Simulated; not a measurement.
**BaTiO3: response to strain**

Aim: deform BaTiO3 (equal xx and yy strain of -3 %) and compute stress, forces and field gradients with LAPW, PAW and all-electron datasets made for the crystal.

Computed with an electronic-structure code (DFT PBE, scalar-relativistic, unless a step's input says otherwise).

## 1. The structure to begin with

Symmetry: R3m, No. 160, trigonal system. The conventional cell has a = 5.655 Å, b = 5.655 Å, c = 6.953 Å, α = 90.00°, β = 90.00°, γ = 120.00°. Ba (site symmetry 3m) has 12 O at 2.79 to 2.88 Å as nearest neighbours. Around Ti (site symmetry 3m) lie 6 O at 1.88 to 2.14 Å. Around O (site symmetry m) lie 2 Ti at 1.88 to 2.14 Å.

Structure file:

```xyz
5
Lattice="2.8277 1.6326 2.3177 -2.8277 1.6326 2.3177 0.0000 -3.2651 2.3177" Properties=species:S:1:pos:R:3 pbc="T T T"
Ba    0.0000    0.0000    0.0000
Ti    0.0000    0.0000    3.5739
O     0.0000   -1.5996    4.5536
O    -1.3853    0.7998    4.5536
O     1.3853    0.7998    4.5536
```

Atoms are numbered in the order of the input: Ba1, Ti2, O3, O4, O5.

## 2. After the deformation

Space group R3m before, R3m after.

## 3. LAPW, all electrons

input.yaml

```yaml
crystal:
  lattice:
    - [2.7428381128, 1.5835783227, 2.317731608]
    - [-2.7428381128, 1.5835783227, 2.317731608]
    - [0.0, -3.1671566455, 2.317731608]
  atoms:
    - { symbol: Ba, position: [0.0, 0.0, 0.0] }
    - { symbol: Ti, position: [0.514, 0.514, 0.514] }
    - { symbol: O, position: [0.4916, 0.4916, 0.9815] }
    - { symbol: O, position: [0.4916, 0.9815, 0.4916] }
    - { symbol: O, position: [0.9815, 0.4916, 0.4916] }
kpoints:
  mp_grid: { grid: [9, 9, 9] }
  band_path:
    path:
      - [0.0, 0.0, 0.0]
      - [0.5, 0.5, 0.5]
      - [0.5221175958, 0.4778824042, 0.5]
      - [0.5, -0.4778824042, 0.4778824042]
      - [0.5, 0.0, 0.0]
      - [0.0, 0.0, 0.0]
      - [0.4889412021, -0.4889412021, 0.0]
      - [0.5110587979, 0.0, 0.4889412021]
      - [0.5, 0.0, 0.5]
    npoints: 5
scf:
  occupations: { method: fermi_dirac, width: 0.05 }
hamiltonian:
  xc: pbe
  pseudopotentials: { kind: all_electron, lapw: { basis_error: 0.001 } }
output:
  forces: true
  stress: true
  eigenvalues: true
```

Command:

```bash
$ dft run input.yaml --threads 2 --pin off --max-ram 6144MiB --backend cpu --events-out ev --progress --plain --runs-dir out
```

What it wrote:

```text
LAPW: plane waves up to 10.988 Å⁻¹, error target 1.0e-3 eV per atom; small_component_spin mean_spin; O in spheres of 0.855 Å, 8 of its electrons in bands, Dirac shells []; Ti in spheres of 0.980 Å, 20 of its electrons in bands, Dirac shells []; Ba in spheres of 1.081 Å, 28 of its electrons in bands, Dirac shells []
Engine: dft
Pseudopotentials: kind: all_electron
Pseudopotential: Ba, LAPW, valence charge 28, Koelling and Harmon's equation, gaussian nucleus
Pseudopotential: Ti, LAPW, valence charge 20, Koelling and Harmon's equation, gaussian nucleus
Pseudopotential: O, LAPW, valence charge 8, Koelling and Harmon's equation, gaussian nucleus
Functional definition: PBE
  parameter kappa = 0.804
  parameter beta = 0.06672455060314922
  exchange = pbe_x(kappa = kappa, mu = beta*pi^2/3)
  correlation = pbe_c(beta = beta)
Crystal: 5 atoms, lattice volume = 60.402 Å³
Basis set: ecut = 460.00010651789677 eV, 1359 PW (Γ), exchange–correlation at level 2
Bands: 44, of which v1, the nominal top of the filled ones, is band 36 counted from 1 (35 counted from 0)
Symmetry: 6 space group operations
Space group: R3m (ITA 160), of the structure as read, at distance tolerance 3.9e-5 Å
k-points: 85 of 729 (time reversal used)
Non-local potential: Ba, projectors of the file, none
Non-local potential: Ti, projectors of the file, none
Non-local potential: O, projectors of the file, none
Initial density: superposition of atomic densities (chi_scale 0.1, normalization cell, long waves kept (reshape's long-wave potential 0.00 eV rms))
Initial wavefunctions: plane waves of lowest kinetic energy (no species holds an atomic orbital)
Functional: x = pbe(κ = 0.804, μ = 0.2195149727645171), c = pbe(β = 0.06672455060314922)
iter 1 solved again at ethr=2.03e-2 eV; its pass at ethr=1.00e-1 eV (dr2=1.46e1 eV) is discarded
SCF iter   1: F=—  HF=-250764.654354 eV  |F-HF|=—  |Δ(HF+E_count)|=         —  Δρ=1.47e-1  dr2=1.46e1  ethr=2.03e-2  ⟨swp⟩=2.0  Hψ=24765  notcnv=0
preconditioner: auto → Resta (q_TF=auto, 2.809 Å⁻¹)  ε∞=3.3  [insulator: Δε(μ)=6.301 eV  Ē_g=19.221 eV  σ=0.050 eV  W_gap=1.00  n_scr=26 (ndim 8)  ℏωp=29.5 eV  f_vac=0.000  D(μ)=0.00/eV (n_scr^D=0)  ε∞_Penn≈3.3]
SCF iter   2: F=—  HF=-250760.210246 eV  |F-HF|=—  |Δ(HF+E_count)|=    4.44e0  Δρ=7.51e-2  dr2=4.35e0  ethr=2.03e-2  ⟨swp⟩=3.0  Hψ=12748  notcnv=0
SCF iter   3: F=—  HF=-250758.785658 eV  |F-HF|=—  |Δ(HF+E_count)|=    1.42e0  Δρ=4.26e-2  dr2=1.31e0  ethr=6.05e-3  ⟨swp⟩=3.0  Hψ=11590  notcnv=0
iter 4 solved again at ethr=1.78e-4 eV; its pass at ethr=1.82e-3 eV (dr2=1.28e-1 eV) is discarded
SCF iter   4: F=—  HF=-250758.533185 eV  |F-HF|=—  |Δ(HF+E_count)|=         —  Δρ=1.33e-2  dr2=1.28e-1  ethr=1.78e-4  ⟨swp⟩=2.0  Hψ=20046  notcnv=0
the basis was enlarged: its passes take 234.3 KiB over the memory plan, 2 of 2 planned eigensolver slots
SCF iter   5: F=—  HF=-250758.562555 eV  |F-HF|=—  |Δ(HF+E_count)|=   2.94e-2  Δρ=9.82e-3  dr2=8.22e-2  ethr=1.78e-4  ⟨swp⟩=3.0  Hψ=12381  notcnv=0
SCF iter   6: F=—  HF=-250758.536264 eV  |F-HF|=—  |Δ(HF+E_count)|=   2.63e-2  Δρ=1.25e-3  dr2=1.19e-3  ethr=1.14e-4  ⟨swp⟩=2.0  Hψ=11918  notcnv=0
SCF iter   7: F=—  HF=-250758.536127 eV  |F-HF|=—  |Δ(HF+E_count)|=   1.37e-4  Δρ=2.10e-4  dr2=2.74e-5  ethr=1.65e-6  ⟨swp⟩=2.7  Hψ=11451  notcnv=0
SCF iter   8: F=—  HF=-250758.536137 eV  |F-HF|=—  |Δ(HF+E_count)|=   9.78e-6  Δρ=6.45e-5  dr2=2.66e-6  ethr=3.80e-8  ⟨swp⟩=3.0  Hψ=11840  notcnv=0
SCF iter   9: F=—  HF=-250758.536137 eV  |F-HF|=—  |Δ(HF+E_count)|=   4.13e-7  Δρ=2.57e-5  dr2=5.90e-7  ethr=3.69e-9  ⟨swp⟩=3.0  Hψ=12296  notcnv=0
SCF iter  10: F=-250758.536137 eV  HF=-250758.536137 eV  |F-HF|=1.24e-8  |Δ(HF+E_count)|=   1.59e-8  Δρ=5.40e-6  dr2=1.84e-8  ethr=8.19e-10  ⟨swp⟩=2.9  Hψ=11571  notcnv=0
SCF 1 converged in 10 iterations: F = -250758.536137 eV  dr2 = 1.84e-8
NSCF: frozen V_eff on 41 k-points
SCF converged after 10 iterations
Free energy (F): -250758.536137 eV
Harris-Foulkes:  -250758.536137 eV  (|F-HF|=1.24e-8)
Internal energy: -250758.536137 eV  (E = F + TS)
E sigma→0 (E₀):  -250758.536137 eV
Fermi energy:    14.484486 eV
--- Per-component energies (eV) ---
  E_band       = -8600.067351
  E_kinetic    = 265496.233096
  E_xc         = -7246.881051
  E_electrostatic = -509007.888182  (all electrons and nuclei)
  E_smearing   = -0.000000  (= −TS)
  E_closure    = 0.000000  (closes the sum)
  E_atoms      = -250719.731630  (free atoms, spherical and without spin; not in F)
  Σ components = -250758.536137   (vs F -250758.536137, Δ=0.00e0)
  Basis errors (estimates in eV, not in F): energy 6.0e-4 per atom: plane waves 5.5e-4 (3.2e-4 summed), levels above the bands 6.4e-69, relativity 1.4e-7, radial functions 4.9e-5, core shells 3.1e-7; eigenvalues (radial functions only) 1.8e-6; not estimated: angular momenta, meshes, grids; target (lapw.basis_error) 1.0e-3; muffin-tin radii O 0.855 Å, Ti 0.980 Å, Ba 1.081 Å
--- Forces (eV/Å), atoms counted from 1 ---
  atom   1  Ba     0.00000000    -0.00000000     0.07366956
  atom   2  Ti     0.00000000     0.00000000    -0.68358160
  atom   3  O      0.00000000    -0.68397342     0.20329701
  atom   4  O     -0.59233836     0.34198671     0.20329701
  atom   5  O      0.59233836     0.34198671     0.20329701
  max |Σ_I F_I| component: 2.10e-5 eV/Å
--- Stress (GPa, compression-positive) ---
       20.675610      -0.000000      -0.000000
       -0.000000      20.675610       0.000000
       -0.000000       0.000000      11.909069
  P = ⅓ Tr σ = 17.7534 GPa (177.534 kbar)
--- Band table (eV; the first three rows and the last of 85) ---
  k-point 0: bands = ["-517.2895", "-490.5576", "-490.5576", "-490.5576", "-424.5216", "-424.5163", "-424.5163", "-220.7088", "-157.8368", "-157.8315", "-157.8315", "-66.6282", "-66.6282", "-66.6274", "-66.6231", "-66.6231", "-42.7316", "-19.0644", "-19.0644", "-19.0300", "-11.2962", "-3.6908", "-3.0663", "-3.0663", "3.4599", "3.4599", "3.5706", "10.9530", "11.1335", "11.1335", "11.7255", "11.7255", "12.0731", "12.6237", "12.9618", "12.9618", "15.7209", "15.7209", "15.9815", "18.1916", "18.1916", "18.4661", "18.4661", "21.2961"]
  k-point 1: bands = ["-517.2895", "-490.5576", "-490.5576", "-490.5576", "-424.5216", "-424.5163", "-424.5163", "-220.7088", "-157.8368", "-157.8315", "-157.8315", "-66.6282", "-66.6282", "-66.6274", "-66.6231", "-66.6231", "-42.7314", "-19.0704", "-19.0641", "-19.0322", "-11.2771", "-3.7064", "-3.0618", "-3.0529", "3.4819", "3.5161", "3.6027", "10.7922", "11.0220", "11.0809", "11.5935", "11.5979", "11.9783", "12.4313", "12.8887", "12.9007", "15.7526", "15.9353", "16.0789", "18.1934", "18.5279", "18.7059", "18.7188", "21.5876"]
  k-point 2: bands = ["-517.2895", "-490.5576", "-490.5576", "-490.5576", "-424.5216", "-424.5163", "-424.5163", "-220.7088", "-157.8368", "-157.8315", "-157.8315", "-66.6282", "-66.6282", "-66.6274", "-66.6231", "-66.6231", "-42.7310", "-19.0885", "-19.0632", "-19.0350", "-11.2279", "-3.7931", "-3.0505", "-2.9636", "3.5389", "3.6169", "3.7259", "10.2386", "10.8549", "10.9006", "11.3503", "11.3614", "11.7647", "12.0521", "12.6324", "12.7525", "15.8228", "16.4488", "16.4585", "18.1903", "19.1749", "19.3189", "19.4010", "22.0493"]
  k-point 84: bands = ["-517.2895", "-490.5576", "-490.5576", "-490.5576", "-424.5216", "-424.5163", "-424.5163", "-220.7088", "-157.8368", "-157.8315", "-157.8315", "-66.6281", "-66.6281", "-66.6274", "-66.6231", "-66.6231", "-42.7274", "-19.1249", "-19.1248", "-19.0946", "-10.9486", "-2.8450", "-2.7818", "-2.7423", "2.6632", "2.6901", "2.7611", "8.8540", "9.4119", "9.4290", "10.7635", "10.8694", "10.9602", "13.0546", "13.1042", "13.1524", "17.9686", "18.0439", "18.0468", "20.2765", "20.2907", "20.7703", "21.9557", "21.9880"]
```

Run time: 84 s. Hardware: 2 threads of Intel Xeon Platinum 8488C (Sapphire Rapids), shared host; peak memory 0.94 GiB.

In short: pressure 17.75 GPa; gap 2.53 eV, indirect from T to Γ; largest force 0.714 eV/Å.

## 4. PAW on the default files

input.yaml

```yaml
crystal:
  lattice:
    - [2.7428381128, 1.5835783227, 2.317731608]
    - [-2.7428381128, 1.5835783227, 2.317731608]
    - [0.0, -3.1671566455, 2.317731608]
  atoms:
    - { symbol: Ba, position: [0.0, 0.0, 0.0] }
    - { symbol: Ti, position: [0.514, 0.514, 0.514] }
    - { symbol: O, position: [0.4916, 0.4916, 0.9815] }
    - { symbol: O, position: [0.4916, 0.9815, 0.4916] }
    - { symbol: O, position: [0.9815, 0.4916, 0.4916] }
kpoints:
  mp_grid: { grid: [9, 9, 9] }
scf:
  occupations: { method: fermi_dirac, width: 0.05 }
hamiltonian:
  xc: pbe
  pseudopotentials: { kind: paw }
output:
  forces: true
  stress: true
  eigenvalues: true
  efg: { contact_densities: true }
```

Command:

```bash
$ dft run input.yaml --threads 2 --pin off --max-ram 6144MiB --backend cpu --events-out ev --progress --plain --runs-dir out
```

What it wrote:

```text
Ba: output.efg is read without spin–orbit coupling, which moves field gradients at and beside such atoms by some per cent and up to a factor of two; PAW files take it under magnetization.noncollinear and magnetization.spin_orbit
[... 1 set-up line as earlier in the session ...]
Pseudopotentials: kind: paw
Pseudopotential: Ba, paw, valence charge 10, recommended cutoff 420 eV (normal)
Pseudopotential: Ti, paw, valence charge 12, recommended cutoff 420 eV (normal)
Pseudopotential: O, paw, valence charge 6, recommended cutoff 420 eV (normal)
[... 5 set-up lines as earlier in the session ...]
Crystal: 5 atoms, lattice volume = 60.402 Å³
Basis set: ecut = 420 eV, 1201 PW (Γ), exchange–correlation on 54×54×54 points (8 copies of the dense FFT grid, shifted against one another)
Bands: 25, of which v1, the nominal top of the filled ones, is band 20 counted from 1 (19 counted from 0)
[... 2 set-up lines as earlier in the session ...]
k-points: 85 of 729 (time reversal used)
Non-local potential: Ba, projectors of the file, l = 0: 3, l = 1: 2, l = 2: 2, l = 3: 2
Non-local potential: Ti, projectors of the file, l = 0: 3, l = 1: 2, l = 2: 3, l = 3: 1
Non-local potential: O, projectors of the file, l = 0: 2, l = 1: 2, l = 2: 1
PAW form: soft (Blöchl's): semilocal exchange-correlation on the pseudo side does not see the compensation charge
PAW one-centre angular grid: Ba, 194 points (default); XC on 64 Gauss nodes
PAW one-centre angular grid: Ti, 590 points (default); XC on 64 Gauss nodes
PAW one-centre angular grid: O, 110 points (default); XC on 64 Gauss nodes
Initial density: superposition of atomic densities (neutral atoms: chi_scale 0, normalization atom), corrected by the library's trained network
Initial wavefunctions: pseudopotential atomic-orbital guess
[... 1 set-up line as earlier in the session ...]
SCF iter   1: F=—  HF=-10159.295874 eV  |F-HF|=—  |Δ(HF+E_count)|=         —  Δρ=1.58e-3  dr2=8.33e-4  ethr=1.77e-3  ⟨swp⟩=6.1  Hψ=10661  notcnv=0
preconditioner: auto → Resta (q_TF=auto, 2.547 Å⁻¹)  ε∞=5.6  [insulator: Δε(μ)=2.565 eV  Ē_g=12.560 eV  σ=0.050 eV  W_gap=1.00  n_scr=18 (ndim 8)  ℏωp=27.0 eV  f_vac=0.000  D(μ)=0.00/eV (n_scr^D=0)  ε∞_Penn≈5.6]
SCF iter   2: F=—  HF=-10159.296145 eV  |F-HF|=—  |Δ(HF+E_count)|=   2.71e-4  Δρ=8.03e-4  dr2=2.38e-4  ethr=2.08e-6  ⟨swp⟩=2.0  Hψ=4473  notcnv=0  defer=1
SCF iter   3: F=—  HF=-10159.296289 eV  |F-HF|=—  |Δ(HF+E_count)|=   1.44e-4  Δρ=1.48e-4  dr2=2.23e-5  ethr=5.94e-7  ⟨swp⟩=2.9  Hψ=3490  notcnv=0  defer=3
SCF iter   4: F=—  HF=-10159.295818 eV  |F-HF|=—  |Δ(HF+E_count)|=   4.70e-4  Δρ=5.93e-5  dr2=2.44e-6  ethr=5.59e-8  ⟨swp⟩=2.0  Hψ=3744  notcnv=0  defer=3
SCF iter   5: F=—  HF=-10159.295819 eV  |F-HF|=—  |Δ(HF+E_count)|=   1.42e-7  Δρ=2.20e-5  dr2=1.60e-7  ethr=6.11e-9  ⟨swp⟩=2.3  Hψ=3350  notcnv=0  defer=3
SCF iter   6: F=-10159.295819 eV  HF=-10159.295819 eV  |F-HF|=4.91e-10  |Δ(HF+E_count)|=   3.59e-8  Δρ=4.56e-6  dr2=7.33e-9  ethr=2.50e-10  ⟨swp⟩=8.5  Hψ=9954  notcnv=0
SCF 1 converged in 6 iterations: F = -10159.295819 eV  dr2 = 7.33e-9
SCF converged after 6 iterations
Free energy (F): -10159.295819 eV
Harris-Foulkes:  -10159.295819 eV  (|F-HF|=4.91e-10)
Internal energy: -10159.295819 eV  (E = F + TS)
E sigma→0 (E₀):  -10159.295819 eV
Fermi energy:    12.415294 eV
--- Per-component energies (eV) ---
  E_band       = -103.103297
  E_kinetic    = 979.711852
  E_local      = -2048.089792  (includes V_loc(G=0)·N_el)
  E_nonlocal   = 204.646342
  E_hartree    = 810.559600
  E_xc         = -493.883019
  E_vxc        = -549.430997  (∫ρ·V_xc dr)
  E_paw        = -6746.153310  (= ΣΔE_a)
  E_vpaw       = -311.068892  (= ΣTr[D̂ρ^β])
  E_aug_tail   = 0.007377  (compensation charges beyond the density's cutoff)
  E_ewald      = -2866.094868
  E_smearing   = -0.000000  (= −TS)
  E_closure    = -0.000000  (closes the sum)
  Σ components = -10159.295819   (vs F -10159.295819, Δ=0.00e0)
--- Forces (eV/Å), atoms counted from 1 ---
  atom   1  Ba     0.00000000    -0.00000000     0.07377902
  atom   2  Ti     0.00000000     0.00000000    -0.69091684
  atom   3  O      0.00000000    -0.68760135     0.20570187
  atom   4  O     -0.59548024     0.34380068     0.20570187
  atom   5  O      0.59548024     0.34380068     0.20570187
  max |Σ_I F_I| component: 3.22e-5 eV/Å
--- Stress (GPa, compression-positive) ---
       20.706650      -0.000000      -0.000000
       -0.000000      20.706650       0.000000
       -0.000000       0.000000      11.935216
  P = ⅓ Tr σ = 17.7828 GPa (177.828 kbar)
--- PAW observables at the nuclei: V_zz in 10²¹ V/m², potentials from the cell's mean, atoms counted from 1 ---
  atom   1  Ba V_zz =    +3.239212   η = 0.0000   by run symmetry: allowed
            electrostatic potential = -9629.267545 V   contact ρ = 2065458.998655 e/Å³
  atom   2  Ti V_zz =    +0.220143   η = 0.0000   by run symmetry: allowed
            electrostatic potential = -2531.970019 V   contact ρ = 56792.884806 e/Å³
  atom   3  O  V_zz =    +1.694199   η = 0.0273   by run symmetry: allowed
            electrostatic potential = -629.204231 V   contact ρ = 2157.361767 e/Å³
  atom   4  O  V_zz =    +1.694199   η = 0.0273   by run symmetry: allowed
            electrostatic potential = -629.204231 V   contact ρ = 2157.361767 e/Å³
  atom   5  O  V_zz =    +1.694199   η = 0.0273   by run symmetry: allowed
            electrostatic potential = -629.204231 V   contact ρ = 2157.361767 e/Å³
--- Band table (eV; the first three rows and the last of 85) ---
  k-point 0: bands = ["-44.7978", "-21.1293", "-21.1293", "-21.0945", "-13.3621", "-5.7625", "-5.1367", "-5.1367", "1.3916", "1.3916", "1.5022", "8.8838", "9.0644", "9.0644", "9.6541", "9.6541", "10.0014", "10.5538", "10.8924", "10.8924", "13.6549", "13.6549", "13.9152", "16.1255", "16.1255"]
  k-point 1: bands = ["-44.7977", "-21.1352", "-21.1289", "-21.0967", "-13.3430", "-5.7782", "-5.1323", "-5.1233", "1.4137", "1.4479", "1.5343", "8.7233", "8.9528", "9.0115", "9.5224", "9.5269", "9.9069", "10.3612", "10.8189", "10.8310", "13.6865", "13.8689", "14.0125", "16.1271", "16.4612"]
  k-point 2: bands = ["-44.7973", "-21.1530", "-21.1280", "-21.0994", "-13.2938", "-5.8648", "-5.1209", "-5.0340", "1.4709", "1.5488", "1.6577", "8.1696", "8.7857", "8.8310", "9.2795", "9.2909", "9.6937", "9.9817", "10.5628", "10.6828", "13.7565", "14.3812", "14.3912", "16.1237", "17.1072"]
  k-point 84: bands = ["-44.7942", "-21.1886", "-21.1884", "-21.1579", "-13.0139", "-4.9152", "-4.8522", "-4.8127", "0.5947", "0.6214", "0.6925", "6.7860", "7.3410", "7.3583", "8.6936", "8.7996", "8.8903", "10.9825", "11.0319", "11.0801", "15.8979", "15.9725", "15.9755", "18.2080", "18.2223"]
```

Run time: 5.9 s. Hardware: 2 threads of Intel Xeon Platinum 8488C (Sapphire Rapids), shared host; peak memory 0.56 GiB.

This run gives: pressure 17.78 GPa; gap on the k mesh 2.57 eV (an odd mesh misses the zone boundary); largest force 0.718 eV/Å; Vzz Ba1 3.24 (η = 0.00), Ti2 0.22 (η = 0.00), O3 1.69 (η = 0.03) (10²¹ V/m²).

(Continued in part 2 of 2.)
